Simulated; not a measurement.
# P2W (021): surface energy and levels

Aim: for P2W, compute energy, relaxation and work function or band edges of the (021) face.

Program: an electronic-structure code. Level of theory: DFT PBE, scalar-relativistic, plane waves, PAW. These are calculated values, not measurements.

1 further run of the same task is left out (set aside as unsound or not needed).

## 1. The starting structure

The structure is orthorhombic, space group Cmc2_1 (No. 36). The conventional cell has a = 3.187 Å, b = 11.213 Å, c = 5.005 Å, α = 90.00°, β = 90.00°, γ = 90.00°. P (site symmetry m) has 1 P at 2.17 Å and 4 W at 2.49 to 2.51 Å as nearest neighbours. P (site symmetry m) is surrounded by 1 P at 2.17 Å and 3 W at 2.51 Å. W (site symmetry m) has 7 P at 2.49 to 2.51 Å as nearest neighbours.

Structure file:

```cif
data_structure
_symmetry_space_group_name_H-M 'P 1'
_symmetry_Int_Tables_number 1
_cell_length_a 5.8286
_cell_length_b 5.8286
_cell_length_c 5.0052
_cell_angle_alpha 90.000
_cell_angle_beta 90.000
_cell_angle_gamma 148.270
_cell_volume 89.42
loop_
_atom_site_label
_atom_site_type_symbol
_atom_site_fract_x
_atom_site_fract_y
_atom_site_fract_z
_atom_site_occupancy
P1 P 0.56961 0.43039 0.11719 1
P2 P 0.43039 0.56961 0.61719 1
P3 P 0.70179 0.29821 0.79998 1
P4 P 0.29821 0.70179 0.29998 1
W1 W 0.90673 0.09327 0.99983 1
W2 W 0.09327 0.90673 0.49983 1
```

This cell was relaxed beforehand with the same method: volume 14.90 Å³/atom, gap on the mesh none (metal).

The bulk reference comes from a run made before at the same settings: -3965.7961 eV/atom.

## 2. Cutting the (021) slab

Miller indices refer to the conventional cell of the relaxed bulk, Cmc2_1 (No. 36): a = 3.187 Å, b = 11.213 Å, c = 5.005 Å, α = 90.00°, β = 90.00°, γ = 90.00°.

The slab is a (021) slab, 14.1 Å thick as cut, with 15 Å of vacuum; its outer planes are P (top) and P (bottom).

The slab as cut. Layers, bottom to top:

```
plane  atoms per cell  height over the lowest (Å)
    1               P                        0.00
    2               W                        0.78
    3              PW                        1.41
    4              P2                        2.81
    5               P                        3.73
    6               W                        4.51
    7              PW                        5.14
    8              P2                        6.54
    9               P                        7.47
   10               W                        8.25
   11              PW                        8.87
   12              P2                       10.28
   13               P                       11.20
   14               W                       11.98
   15              PW                       12.61
   16              P2                       14.01
```

## 3. Single point on the unrelaxed (021) slab

The cell repeats along c, and a dipole correction in the vacuum removes the field between the copies.

Input file input.yaml:

```yaml
crystal:
  lattice:
    - [3.1867339663, 0.0, 0.0]
    - [-1.5933669832, 7.5156468371, 0.0]
    - [0.0, 0.0, 29.1078633665]
  atoms:
    - { symbol: P, position: [0.7864814382, 0.5729628764, 0.2576623336] }
    - { symbol: W, position: [0.1698145856, 0.3396291712, 0.2843953318] }
    - { symbol: W, position: [0.3844966591, 0.7689933182, 0.3006771531] }
    - { symbol: P, position: [0.0114454413, 0.0228908827, 0.3113376653] }
    - { symbol: P, position: [0.6759832744, 0.3519665488, 0.3507363466] }
    - { symbol: P, position: [0.8198787449, 0.6397574898, 0.3575177525] }
    - { symbol: P, position: [0.0082357151, 0.0164714301, 0.3859356382] }
    - { symbol: W, position: [0.3915688625, 0.783137725, 0.4126686364] }
    - { symbol: W, position: [0.606250936, 0.2125018719, 0.4289504578] }
    - { symbol: P, position: [0.2331997182, 0.4663994364, 0.4396109699] }
    - { symbol: P, position: [0.8977375513, 0.7954751026, 0.4790096512] }
    - { symbol: P, position: [0.0416330218, 0.0832660436, 0.4857910572] }
    - { symbol: P, position: [0.229989992, 0.4599799839, 0.5142089428] }
    - { symbol: W, position: [0.6133231394, 0.2266462788, 0.5409419411] }
    - { symbol: W, position: [0.8280052129, 0.6560104257, 0.5572237624] }
    - { symbol: P, position: [0.4549539951, 0.9099079902, 0.5678842745] }
    - { symbol: P, position: [0.1194918282, 0.2389836564, 0.6072829558] }
    - { symbol: P, position: [0.2633872987, 0.5267745974, 0.6140643618] }
    - { symbol: P, position: [0.4517442688, 0.9034885377, 0.6424822475] }
    - { symbol: W, position: [0.8350774163, 0.6701548325, 0.6692152457] }
    - { symbol: W, position: [0.0497594897, 0.0995189795, 0.685497067] }
    - { symbol: P, position: [0.676708272, 0.353416544, 0.6961575792] }
    - { symbol: P, position: [0.3412461051, 0.6824922102, 0.7355562605] }
    - { symbol: P, position: [0.4851415756, 0.9702831511, 0.7423376664] }
basis:
  ecutwfc: 420
kpoints:
  mp_grid: { grid: [11, 5, 1] }
hamiltonian:
  xc: pbe
scf:
  occupations: { method: gaussian, width: 0.1 }
output:
  forces: true
  stress: true
  eigenvalues: true
efield:
  axis: 3
  dipole_correction: true
```

The run is started by

```bash
> dft run input.yaml --threads 2 --pin off --max-ram 5120MiB --backend cpu --events-out ev --progress --plain --runs-dir out
```

Output, shortened:

```text
Warning: crystal.symmetry: narrowed to the stabiliser of the k-point mesh — unitary ops 2 → 1; excluded 1 operation that carries a point of the 11×5×1 mesh (shift [0, 0, 0]) off the mesh (the run samples exactly the mesh kpoints.mp_grid names, as under crystal.symmetry.detect: false, and [...]
Warning: RAYON_NUM_THREADS=2 ignored (pool sized by the plan → 2); use --threads N
[...]
Pseudopotentials: kind: paw
Pseudopotential: P, paw, valence charge 5, recommended cutoff 420 eV (normal), P.paw
Pseudopotential: W, paw, valence charge 14, recommended cutoff 420 eV (normal), W.paw
Functional definition: PBE
[...]
Crystal: 24 atoms, lattice volume = 697.144 Å³
Basis set: ecut = 420 eV, 13649 PW (Γ), exchange–correlation on 48×108×400 points (8 copies of the dense FFT grid, shifted against one another)
Bands: 120, of which v1, the nominal top of the filled ones, is band 96 counted from 1 (95 counted from 0)
Symmetry: 1 space group operations
k-points: 28 of 55 (time reversal used)
[...]
SCF iter   1: F=—  HF=-95173.641340 eV  |F-HF|=—  |Δ(HF+E_count)|=         —  Δρ=5.58e-3  dr2=1.71e0  ethr=1.77e-3  p=-0.045 e·Å  D=-1.16e-2 V/Å  ΔV_dip=0.34 eV  dr2_dipole=1.25e0  V_vac-E_F(+/−)=5.42/5.08 eV  ⟨swp⟩=9.1  Hψ=18785  notcnv=0  defer=4
[...]
SCF iter  10: F=-95173.600800 eV  HF=-95173.600800 eV  |F-HF|=2.43e-9  |Δ(HF+E_count)|=   8.13e-8  Δρ=1.70e-6  dr2=5.63e-8  ethr=5.21e-11  p=-0.096 e·Å  D=-2.48e-2 V/Å  ΔV_dip=0.72 eV  dr2_dipole=7.39e-10  V_vac-E_F(+/−)=5.43/4.71 eV  ⟨swp⟩=15.9  Hψ=17982  notcnv=0
[...]
SCF converged after 10 iterations
Free energy (F): -95173.600800 eV
[...]
E sigma→0 (E₀):  -95173.570959 eV
Entropy (-TS):   -0.059682 eV (-2.487 meV/atom)
Fermi energy:    5.232575 eV
Dipole field:    D = -0.024859 V/Å  (p = -0.095772 e·Å, saw-weighted, corrected)
Work function:   Φ+ = 5.4293 eV   Φ− = 4.7057 eV
Levels:          The Fermi level and band energies are counted from a zero that moves with the ramp; work functions are not
[...]
--- Forces (eV/Å), atoms counted from 1 ---
  atom   1  P     -0.00294283    -0.65830778    -0.37150373
  atom   2  W      0.00561455     0.96527212     1.43467209
  atom   3  W     -0.00293322    -0.87360384     1.44820182
  atom   4  P      0.00044735     0.32089562    -1.03775001
  atom   5  P     -0.00035106    -0.00506047    -1.04936418
  atom   6  P      0.00042520     0.09749236    -0.40241348
  atom   7  P     -0.00039700     0.10326512    -0.09255206
  atom   8  W     -0.00161616     0.12471627    -0.01524370
[...]
--- Stress (GPa, compression-positive) ---
       -1.328386      -0.001019       0.001246
       -0.001019      -1.679567       0.102278
        0.001246       0.102278      -0.565975
  P = ⅓ Tr σ = -1.1913 GPa (-11.913 kbar)
--- Band table (eV; the first three rows and the last of 28) ---
[...]
```

It took 70 s on 2 threads of Intel Xeon 6975P-C (Granite Rapids), shared host; peak memory 2.3 GiB.

From the log: work function 5.43 eV (top face), 4.71 eV (bottom face); dipole along +c -0.096 e·Å per cell.

(Continued in part 2 of 2.)
